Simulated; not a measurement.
**TaF3: one atom moved over a plane**

The task, for TaF3: map the energy of atom 2 (F) over a plane.

Method: DFT PBE, scalar-relativistic, plane waves, PAW.

## (1) Starting point

It takes space group Pm-3m (No. 221, cubic). The conventional cell has a = 3.901 Å, b = 3.901 Å, c = 3.901 Å, α = 90.00°, β = 90.00°, γ = 90.00°. Around Ta (site symmetry m-3m) lie 6 F at 1.95 Å. Around F (site symmetry 4/mmm) lie 2 Ta at 1.95 Å.

Coordinates:

```
CELL_PARAMETERS angstrom
3.90120 0.00000 0.00000
0.00000 3.90120 0.00000
0.00000 0.00000 3.90120
ATOMIC_POSITIONS crystal
Ta 0.00000 0.00000 0.00000
F 0.50000 0.00000 0.00000
F 0.00000 0.50000 0.00000
F 0.00000 0.00000 0.50000
```

The cell is taken as given, not relaxed at this level.

## (2) The reference cell

Reference values: F = -12357.8139 eV; pressure 25.53 GPa; largest force 0.000 eV/Å; gap on the mesh none (metal). It was computed beforehand with the settings of the runs below.

## (3) Setting up one atom moved over a plane

Atom 2 (F) is moved by p along (1.000, 0.000, 0.000) and q along (0.000, 0.000, 1.000) (Å), all else fixed; its images in the other cells move with it. Points alike by symmetry are run once.

## (4) Point p = -0.200, q = -0.200

input.yaml reads:

```yaml
crystal:
  lattice:
    - [3.9012, 0.0, 0.0]
    - [0.0, 3.9012, 0.0]
    - [0.0, 0.0, 3.9012]
  atoms:
    - { symbol: Ta, position: [0.0, 0.0, 0.0] }
    - { symbol: F, position: [0.448733723, 0.0, -0.051266277] }
    - { symbol: F, position: [0.0, 0.5, 0.0] }
    - { symbol: F, position: [0.0, 0.0, 0.5] }
basis:
  ecutwfc: 420
kpoints:
  mp_grid: { grid: [12, 12, 12] }
hamiltonian:
  xc: pbe
scf:
  occupations: { method: gaussian, width: 0.15 }
output:
  forces: true
  stress: true
  eigenvalues: true
```

Started as:

```console
dft run input.yaml --threads 1 --pin off --max-ram 2560MiB --backend cpu --events-out ev --progress --plain --runs-dir out
```

The program printed:

```text
Warning: RAYON_NUM_THREADS=1 ignored (pool sized by the plan → 1); use --threads N
Engine: dft, aarch64-unknown-linux-gnu
Pseudopotentials: kind: paw
Pseudopotential: Ta, paw, valence charge 13, recommended cutoff 420 eV (normal), Ta.paw
Pseudopotential: F, paw, valence charge 7, recommended cutoff 420 eV (normal), F.paw
Functional definition: PBE
  parameter kappa = 0.804
  parameter beta = 0.06672455060314922
  exchange = pbe_x(kappa = kappa, mu = beta*pi^2/3)
  correlation = pbe_c(beta = beta)
Crystal: 4 atoms, lattice volume = 59.374 Å³
Basis set: ecut = 420 eV, 1189 PW (Γ), exchange–correlation on 54×54×54 points (8 copies of the dense FFT grid, shifted against one another)
Bands: 21, of which v1, the nominal top of the filled ones, is band 17 counted from 1 (16 counted from 0)
Symmetry: 2 space group operations
Space group: Pm (ITA 6), of the structure as read, at distance tolerance 3.9e-5 Å
k-points: 518 of 1728 (time reversal used)
Non-local potential: Ta, projectors of the file, l = 0: 3, l = 1: 2, l = 2: 2, l = 3: 1
Non-local potential: F, projectors of the file, l = 0: 2, l = 1: 2, l = 2: 1
PAW form: soft (Blöchl's): semilocal exchange-correlation on the pseudo side does not see the compensation charge
PAW one-centre angular grid: Ta, 590 points (default); XC on 64 Gauss nodes
PAW one-centre angular grid: F, 110 points (default); XC on 64 Gauss nodes
Initial density: superposition of atomic densities (neutral atoms: chi_scale 0, normalization atom), corrected by the library's trained network
Initial wavefunctions: pseudopotential atomic-orbital guess
Functional: x = pbe(κ = 0.804, μ = 0.2195149727645171), c = pbe(β = 0.06672455060314922)
SCF iter   1: F=—  HF=-12357.033144 eV  |F-HF|=—  |Δ(HF+E_count)|=         —  Δρ=5.15e-3  dr2=1.17e-2  ethr=1.77e-3  ⟨swp⟩=5.1  Hψ=51121  notcnv=0
preconditioner: auto → LDOS  [metal: Δε(μ)=0.001 eV  Ē_g=11.198 eV  σ=0.150 eV  W_gap=0.00  n_scr=18 (ndim 8)  ℏωp=21.6 eV  f_vac=0.259  D(μ)=2.92/eV (n_scr^D=26)  β→1.0]
SCF iter   2: F=—  HF=-12357.032787 eV  |F-HF|=—  |Δ(HF+E_count)|=   3.58e-4  Δρ=2.28e-3  dr2=1.65e-3  ethr=3.45e-5  ⟨swp⟩=2.7  Hψ=24459  notcnv=0  defer=14
SCF iter   3: F=—  HF=-12357.032606 eV  |F-HF|=—  |Δ(HF+E_count)|=   1.81e-4  Δρ=5.56e-4  dr2=1.82e-4  ethr=4.86e-6  ⟨swp⟩=2.0  Hψ=19249  notcnv=0  defer=14
SCF iter   4: F=—  HF=-12357.032608 eV  |F-HF|=—  |Δ(HF+E_count)|=   2.19e-6  Δρ=1.64e-4  dr2=1.55e-5  ethr=5.36e-7  ⟨swp⟩=2.0  Hψ=18650  notcnv=0  defer=14
SCF iter   5: F=—  HF=-12357.031603 eV  |F-HF|=—  |Δ(HF+E_count)|=   1.01e-3  Δρ=6.35e-5  dr2=1.31e-6  ethr=4.56e-8  ⟨swp⟩=2.0  Hψ=19715  notcnv=0  defer=14
SCF iter   6: F=—  HF=-12357.031603 eV  |F-HF|=—  |Δ(HF+E_count)|=   5.06e-7  Δρ=1.46e-5  dr2=1.01e-7  ethr=3.86e-9  ⟨swp⟩=2.5  Hψ=18511  notcnv=0  defer=14
SCF iter   7: F=-12357.031603 eV  HF=-12357.031603 eV  |F-HF|=1.30e-9  |Δ(HF+E_count)|=   2.51e-8  Δρ=4.64e-6  dr2=6.29e-9  ethr=2.94e-10  ⟨swp⟩=5.4  Hψ=42751  notcnv=0
SCF 1 converged in 7 iterations: F = -12357.031603 eV  dr2 = 6.29e-9
SCF converged after 7 iterations
Free energy (F): -12357.031603 eV
Harris-Foulkes:  -12357.031603 eV  (|F-HF|=1.30e-9)
Internal energy: -12356.998988 eV  (E = F + TS)
E sigma→0 (E₀):  -12357.015295 eV
Entropy (-TS):   -0.032616 eV (-8.154 meV/atom)
Fermi energy:    10.288871 eV
--- Per-component energies (eV) ---
  E_band       = -372.846745
  E_kinetic    = 1000.044119
  E_local      = -3381.419284  (includes V_loc(G=0)·N_el)
  E_nonlocal   = 238.406893
  E_hartree    = 1298.208623
  E_xc         = -458.226620
  E_vxc        = -511.331545  (∫ρ·V_xc dr)
  E_paw        = -9001.753437  (= ΣΔE_a)
  E_vpaw       = -314.969935  (= ΣTr[D̂ρ^β])
  E_aug_tail   = 0.006153  (compensation charges beyond the density's cutoff)
  E_ewald      = -2052.265435
  E_smearing   = -0.032616  (= −TS)
  E_closure    = -0.000000  (closes the sum)
  Σ components = -12357.031603   (vs F -12357.031603, Δ=0.00e0)
--- Forces (eV/Å), atoms counted from 1 ---
  atom   1  Ta    -7.54925331     0.00000000     0.03503009
  atom   2  F      7.82869744     0.00000000     0.03159749
  atom   3  F     -0.08148174     0.00000000     0.03990802
  atom   4  F     -0.19801415     0.00000000    -0.10653070
  max |Σ_I F_I| component: 5.18e-5 eV/Å
--- Stress (GPa, compression-positive) ---
       41.546151       0.000000      -3.840555
        0.000000      26.059986       0.000000
       -3.840554       0.000000      25.778082
  P = ⅓ Tr σ = 31.1281 GPa (311.281 kbar)
--- Band table (eV; the first three rows and the last of 518) ---
  k-point 0: bands = ["-59.9220", "-27.2348", "-26.7697", "-26.7551", "-18.8272", "-18.5414", "-18.5000", "-0.1484", "-0.0487", "-0.0198", "0.6923", "0.7166", "0.8328", "1.0164", "1.0420", "1.0434", "9.0218", "9.1961", "9.4280", "9.6608", "12.8822"]
  k-point 1: bands = ["-59.9219", "-27.2361", "-26.7809", "-26.7692", "-18.7973", "-18.5341", "-18.4558", "-0.2191", "-0.0569", "-0.0458", "0.5831", "0.7091", "0.8374", "0.9597", "1.0026", "1.0241", "9.1196", "9.2106", "9.5000", "9.7879", "12.9388"]
  k-point 2: bands = ["-59.9216", "-27.2405", "-26.8487", "-26.7681", "-18.7506", "-18.5295", "-18.2833", "-0.5330", "-0.1542", "-0.0371", "0.3577", "0.6744", "0.7932", "0.8732", "0.9118", "1.0362", "9.2055", "9.4312", "9.7200", "10.1187", "12.9821"]
  k-point 517: bands = ["-59.9175", "-27.5498", "-27.1347", "-27.1163", "-17.4978", "-17.3725", "-17.3634", "-2.4428", "-2.4011", "-2.2962", "-1.3182", "-1.2684", "-1.0815", "1.5075", "1.5644", "1.6691", "11.8800", "11.9433", "12.0572", "13.9296", "16.2790"]
```

Wall time 78 s (1 thread of Arm Neoverse V1, shared host); peak memory 0.79 GiB.

## (5) At p = -0.200, q = 0.000

Edit input.yaml of step 4 so:

```diff
@@ -7,3 +7,3 @@
     - { symbol: Ta, position: [0.0, 0.0, 0.0] }
-    - { symbol: F, position: [0.448733723, 0.0, -0.051266277] }
+    - { symbol: F, position: [0.448733723, 0.0, 0.0] }
     - { symbol: F, position: [0.0, 0.5, 0.0] }
```

Started as:

```console
dft run input.yaml --threads 1 --pin off --max-ram 2560MiB --backend cpu --events-out ev --progress --plain --runs-dir out
```

The program printed:

```text
[... 31 lines left out ...]
SCF 1 converged in 6 iterations: F = -12357.040994 eV  dr2 = 3.61e-8
SCF converged after 6 iterations
Free energy (F): -12357.040994 eV
Harris-Foulkes:  -12357.040994 eV  (|F-HF|=4.43e-8)
Internal energy: -12357.010769 eV  (E = F + TS)
E sigma→0 (E₀):  -12357.025882 eV
Entropy (-TS):   -0.030225 eV (-7.556 meV/atom)
Fermi energy:    10.324503 eV
--- Per-component energies (eV) ---
  E_band       = -373.313850
  E_kinetic    = 1000.367408
  E_local      = -3389.589390  (includes V_loc(G=0)·N_el)
  E_nonlocal   = 238.567176
  E_hartree    = 1301.938015
  E_xc         = -458.306106
  E_vxc        = -511.436800  (∫ρ·V_xc dr)
  E_paw        = -9001.874110  (= ΣΔE_a)
  E_vpaw       = -315.113780  (= ΣTr[D̂ρ^β])
  E_aug_tail   = 0.006196  (compensation charges beyond the density's cutoff)
  E_ewald      = -2048.119958
  E_smearing   = -0.030225  (= −TS)
  E_closure    = 0.000000  (closes the sum)
  Σ components = -12357.040994   (vs F -12357.040994, Δ=0.00e0)
--- Forces (eV/Å), atoms counted from 1 ---
  atom   1  Ta    -8.19379036    -0.00000000     0.00000000
  atom   2  F      8.31749175    -0.00000000     0.00000000
  atom   3  F     -0.06188615     0.00000000     0.00000000
  atom   4  F     -0.06188615     0.00000000     0.00000000
  max |Σ_I F_I| component: 7.09e-5 eV/Å
--- Stress (GPa, compression-positive) ---
       43.000492       0.000000       0.000000
        0.000000      26.342866       0.000000
        0.000000       0.000000      26.342866
  P = ⅓ Tr σ = 31.8954 GPa (318.954 kbar)
--- Band table (eV; the first three rows and the last of 196) ---
  k-point 0: bands = ["-59.8854", "-27.2463", "-26.7327", "-26.7327", "-18.8469", "-18.5946", "-18.5132", "-0.0902", "-0.0902", "0.0114", "0.6594", "0.6594", "0.8280", "1.0088", "1.0599", "1.0599", "9.0348", "9.2001", "9.2001", "9.6761", "12.9064"]
  k-point 1: bands = ["-59.8852", "-27.2459", "-26.7604", "-26.7323", "-18.8278", "-18.5800", "-18.4654", "-0.1848", "-0.0862", "0.0323", "0.5177", "0.6526", "0.8426", "0.9758", "1.0010", "1.0184", "9.1404", "9.2071", "9.2838", "9.7973", "12.9848"]
  k-point 2: bands = ["-59.8850", "-27.2449", "-26.8341", "-26.7312", "-18.7995", "-18.5682", "-18.2810", "-0.5003", "-0.0742", "0.0375", "0.2115", "0.6234", "0.8124", "0.8793", "0.9179", "0.9780", "9.2207", "9.4339", "9.5214", "10.1252", "13.0220"]
  k-point 195: bands = ["-59.8808", "-27.5802", "-27.0986", "-27.0986", "-17.5222", "-17.3490", "-17.3490", "-2.6090", "-2.3807", "-2.3095", "-1.3904", "-1.3904", "-1.0765", "1.4867", "1.4867", "1.6868", "12.0501", "12.1353", "12.1353", "13.8210", "17.0105"]
```

Wall time 26 s (1 thread of Arm Neoverse V1, shared host); peak memory 0.48 GiB.

## (6) At p = 0.000, q = -0.200

Edit input.yaml of step 5 so:

```diff
@@ -7,3 +7,3 @@
     - { symbol: Ta, position: [0.0, 0.0, 0.0] }
-    - { symbol: F, position: [0.448733723, 0.0, 0.0] }
+    - { symbol: F, position: [0.5, 0.0, -0.051266277] }
     - { symbol: F, position: [0.0, 0.5, 0.0] }
```

Started as:

```console
dft run input.yaml --threads 1 --pin off --max-ram 2560MiB --backend cpu --events-out ev --progress --plain --runs-dir out
```

The program printed:

```text
Warning: RAYON_NUM_THREADS=1 ignored (pool sized by the plan → 1); use --threads N
[... 9 set-up lines as earlier in the session ...]
Crystal: 4 atoms, lattice volume = 59.374 Å³
Basis set: ecut = 420 eV, 1189 PW (Γ), exchange–correlation on 54×54×54 points (8 copies of the dense FFT grid, shifted against one another)
Bands: 21, of which v1, the nominal top of the filled ones, is band 17 counted from 1 (16 counted from 0)
Symmetry: 4 space group operations
Space group: Pmm2 (ITA 25), of the structure as read, at distance tolerance 3.9e-5 Å
k-points: 343 of 1728 (time reversal used)
[... 8 set-up lines as earlier in the session ...]
SCF iter   1: F=—  HF=-12357.762205 eV  |F-HF|=—  |Δ(HF+E_count)|=         —  Δρ=3.57e-3  dr2=6.47e-3  ethr=1.77e-3  ⟨swp⟩=5.0  Hψ=33640  notcnv=0
preconditioner: auto → LDOS  [metal: Δε(μ)=0.004 eV  Ē_g=11.087 eV  σ=0.150 eV  W_gap=0.02  n_scr=18 (ndim 8)  ℏωp=21.6 eV  f_vac=0.258  D(μ)=2.81/eV (n_scr^D=26)  β→1.0]
SCF iter   2: F=—  HF=-12357.762349 eV  |F-HF|=—  |Δ(HF+E_count)|=   1.44e-4  Δρ=1.45e-3  dr2=1.01e-3  ethr=1.90e-5  ⟨swp⟩=2.5  Hψ=14573  notcnv=0  defer=1
SCF iter   3: F=—  HF=-12357.762275 eV  |F-HF|=—  |Δ(HF+E_count)|=   7.38e-5  Δρ=8.77e-4  dr2=3.44e-4  ethr=2.98e-6  ⟨swp⟩=2.0  Hψ=11509  notcnv=0  defer=1
SCF iter   4: F=—  HF=-12357.762207 eV  |F-HF|=—  |Δ(HF+E_count)|=   6.84e-5  Δρ=1.82e-4  dr2=1.63e-5  ethr=1.01e-6  ⟨swp⟩=2.0  Hψ=11042  notcnv=0  defer=1
SCF iter   5: F=—  HF=-12357.760588 eV  |F-HF|=—  |Δ(HF+E_count)|=   1.62e-3  Δρ=6.53e-5  dr2=1.41e-6  ethr=4.79e-8  ⟨swp⟩=2.0  Hψ=13077  notcnv=0  defer=1
SCF iter   6: F=-12357.760588 eV  HF=-12357.760588 eV  |F-HF|=1.35e-8  |Δ(HF+E_count)|=   2.53e-7  Δρ=1.39e-5  dr2=6.71e-8  ethr=2.94e-10  ⟨swp⟩=3.9  Hψ=33347  notcnv=0
SCF 1 converged in 6 iterations: F = -12357.760588 eV  dr2 = 6.71e-8
SCF converged after 6 iterations
Free energy (F): -12357.760588 eV
Harris-Foulkes:  -12357.760588 eV  (|F-HF|=1.35e-8)
Internal energy: -12357.728527 eV  (E = F + TS)
E sigma→0 (E₀):  -12357.744558 eV
Entropy (-TS):   -0.032061 eV (-8.015 meV/atom)
Fermi energy:    10.218314 eV
--- Per-component energies (eV) ---
  E_band       = -370.601670
  E_kinetic    = 998.148014
  E_local      = -3345.104529  (includes V_loc(G=0)·N_el)
  E_nonlocal   = 237.461839
  E_hartree    = 1282.081530
  E_xc         = -457.994769
  E_vxc        = -511.031353  (∫ρ·V_xc dr)
  E_paw        = -9001.130243  (= ΣΔE_a)
  E_vpaw       = -314.249114  (= ΣTr[D̂ρ^β])
  E_aug_tail   = 0.006081  (compensation charges beyond the density's cutoff)
  E_ewald      = -2071.196451
  E_smearing   = -0.032061  (= −TS)
  E_closure    = 0.000000  (closes the sum)
  Σ components = -12357.760588   (vs F -12357.760588, Δ=0.00e0)
--- Forces (eV/Å), atoms counted from 1 ---
  atom   1  Ta     0.00000000     0.00000000    -0.46074851
  atom   2  F      0.00000000     0.00000000     0.46755645
  atom   3  F      0.00000000     0.00000000     0.03389815
  atom   4  F      0.00000000     0.00000000    -0.04028921
  max |Σ_I F_I| component: 4.17e-4 eV/Å
--- Stress (GPa, compression-positive) ---
       25.141693       0.000000       0.000000
        0.000000      25.216130       0.000000
        0.000000       0.000000      24.674915
  P = ⅓ Tr σ = 25.0109 GPa (250.109 kbar)
--- Band table (eV; the first three rows and the last of 343) ---
  k-point 0: bands = ["-59.9282", "-26.8054", "-26.8041", "-26.7648", "-18.8537", "-18.5825", "-18.4444", "-0.0167", "0.0474", "0.0568", "0.9388", "0.9578", "0.9881", "1.0348", "1.0484", "1.0672", "9.0045", "9.0110", "9.2683", "9.7164", "12.8350"]
  k-point 1: bands = ["-59.9281", "-26.8329", "-26.8036", "-26.7644", "-18.8213", "-18.5488", "-18.4292", "-0.0748", "-0.0254", "0.0588", "0.8811", "0.8902", "0.9352", "0.9910", "1.0529", "1.0744", "9.0167", "9.1107", "9.3697", "9.8236", "12.8496"]
  k-point 2: bands = ["-59.9278", "-26.9064", "-26.8025", "-26.7633", "-18.7720", "-18.4927", "-18.3107", "-0.4913", "-0.0525", "0.0645", "0.6673", "0.7918", "0.8063", "0.9529", "1.0735", "1.0814", "9.0326", "9.4006", "9.6472", "10.1215", "12.8768"]
  k-point 342: bands = ["-59.9237", "-27.1701", "-27.1678", "-27.1069", "-17.4255", "-17.4107", "-17.3605", "-2.4506", "-2.4162", "-2.1768", "-1.1447", "-1.0660", "-1.0408", "1.6111", "1.6524", "1.7077", "11.7925", "11.8826", "11.9900", "14.0040", "16.7237"]
```

Run time: 47 s. Hardware: 1 thread of Arm Neoverse V1, shared host; peak memory 0.62 GiB.

## (7) At p = -0.200, q = -0.100

Edit input.yaml of step 6 so:

```diff
@@ -7,3 +7,3 @@
     - { symbol: Ta, position: [0.0, 0.0, 0.0] }
-    - { symbol: F, position: [0.5, 0.0, -0.051266277] }
+    - { symbol: F, position: [0.448733723, 0.0, -0.0256331385] }
     - { symbol: F, position: [0.0, 0.5, 0.0] }
```

Started as:

```console
dft run input.yaml --threads 1 --pin off --max-ram 2560MiB --backend cpu --events-out ev --progress --plain --runs-dir out
```

The program printed:

```text
[... 31 lines left out ...]
SCF 1 converged in 6 iterations: F = -12357.037480 eV  dr2 = 3.72e-8
SCF converged after 6 iterations
Free energy (F): -12357.037480 eV
Harris-Foulkes:  -12357.037480 eV  (|F-HF|=3.57e-8)
Internal energy: -12357.006735 eV  (E = F + TS)
E sigma→0 (E₀):  -12357.022108 eV
Entropy (-TS):   -0.030744 eV (-7.686 meV/atom)
Fermi energy:    10.317397 eV
--- Per-component energies (eV) ---
  E_band       = -373.191911
  E_kinetic    = 1000.288678
  E_local      = -3387.523771  (includes V_loc(G=0)·N_el)
  E_nonlocal   = 238.524251
  E_hartree    = 1300.996086
  E_xc         = -458.286958
  E_vxc        = -511.411380  (∫ρ·V_xc dr)
  E_paw        = -9001.842619  (= ΣΔE_a)
  E_vpaw       = -315.076216  (= ΣTr[D̂ρ^β])
  E_aug_tail   = 0.006177  (compensation charges beyond the density's cutoff)
  E_ewald      = -2049.168582
  E_smearing   = -0.030744  (= −TS)
  E_closure    = -0.000000  (closes the sum)
  Σ components = -12357.037480   (vs F -12357.037480, Δ=0.00e0)
--- Forces (eV/Å), atoms counted from 1 ---
  atom   1  Ta    -8.02871489     0.00000000    -0.01795715
  atom   2  F      8.19304610     0.00000000     0.06202823
  atom   3  F     -0.06634378     0.00000000     0.02081320
  atom   4  F     -0.09809692     0.00000000    -0.06486327
  max |Σ_I F_I| component: 1.09e-4 eV/Å
--- Stress (GPa, compression-positive) ---
       42.661254       0.000000      -2.014770
        0.000000      26.291365       0.000000
       -2.014770       0.000000      26.169738
  P = ⅓ Tr σ = 31.7075 GPa (317.075 kbar)
--- Band table (eV; the first three rows and the last of 518) ---
  k-point 0: bands = ["-59.8943", "-27.2434", "-26.7404", "-26.7390", "-18.8390", "-18.5766", "-18.5173", "-0.1034", "-0.0781", "-0.0012", "0.6680", "0.6731", "0.8296", "1.0090", "1.0554", "1.0564", "9.0320", "9.1999", "9.2620", "9.6703", "12.9029"]
  k-point 1: bands = ["-59.8942", "-27.2433", "-26.7662", "-26.7400", "-18.8166", "-18.5670", "-18.4679", "-0.1931", "-0.0744", "0.0042", "0.5357", "0.6662", "0.8418", "0.9727", "1.0055", "1.0144", "9.1351", "9.2094", "9.3431", "9.7926", "12.9743"]
  k-point 2: bands = ["-59.8939", "-27.2436", "-26.8386", "-26.7388", "-18.7831", "-18.5602", "-18.2840", "-0.5100", "-0.0633", "-0.0314", "0.2655", "0.6358", "0.8074", "0.8799", "0.9162", "0.9923", "9.2173", "9.4341", "9.5759", "10.1213", "13.0133"]
  k-point 517: bands = ["-59.8898", "-27.5722", "-27.1060", "-27.1041", "-17.5173", "-17.3540", "-17.3528", "-2.5554", "-2.3879", "-2.3160", "-1.3706", "-1.3594", "-1.0779", "1.4927", "1.5044", "1.6828", "12.0298", "12.0668", "12.1083", "13.8501", "16.7722"]
```

Run time: 73 s. Hardware: 1 thread of Arm Neoverse V1, shared host; peak memory 0.79 GiB.

[end of part 1 of 2]
